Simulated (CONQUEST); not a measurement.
BiTe under changes of volume

One of the cells (34.532 Å³/atom); the others are scaled copies at fixed shape and fractional positions:

```
Bi Te
1.0
     4.60528    0.00000    0.00000
     0.00000    4.60528    0.00000
     0.00000    0.00000    6.51285
Bi Te
2 2
Cartesian
  0.0000 0.0000 0.0000
  2.3026 2.3026 3.2564
  0.0000 0.0000 3.2564
  2.3026 2.3026 0.0000
```

- Program: CONQUEST 1.3
- Functional: PBE
- Potentials or basis: PseudoDojo NC PBE, DZP, grid of 48 × 48 × 64 points
- k mesh: 6 × 6 × 4
- Occupations: fermi-dirac, width 0.05 eV
- Spin: no spin polarisation

| volume (Å³/atom) | energy over the lowest point (meV/atom) | pressure (GPa) |
| --- | --- | --- |
| 32.501 | 24.27 | 3.6 |
| 33.178 | 11.77 | 2.4 |
| 33.855 | 3.72 | 1.4 |
| 34.532 | 0.00 | 0.3 |
| 35.209 | ? | ? |
| 35.886 | 4.22 | -1.1 |

Question: What does the run at 35.209 Å³/atom give?

Answer: Energy over the lowest point 0.74 meV/atom; pressure -0.5 GPa.

Worked out: A Birch-Murnaghan fit of order 3 (a polynomial in V^(-2/3)) to the other rows has its minimum at 34.83 Å³/atom with B0 = V·E''(V) = 47 GPa (rough, since the energies scatter). It gives 0.23 meV/atom at 35.209 Å³/atom, against the run's 0.74, and -dE/dV = -0.5 GPa, against -0.5.

Energies are extrapolated to zero smearing.

Caveats: the basis of atomic orbitals isn't converged, which shifts pressures, moduli and gaps; the run breaks the cell's symmetry a little.

Time and hardware: 6 timed runs behind this (PBE equation of state) took 40 to 44 s of wall time each (median 42 s), on one thread of Intel Xeon Platinum 8488C (Sapphire Rapids). Launch command: `Conquest`. The hosts were shared, so the times are rough.
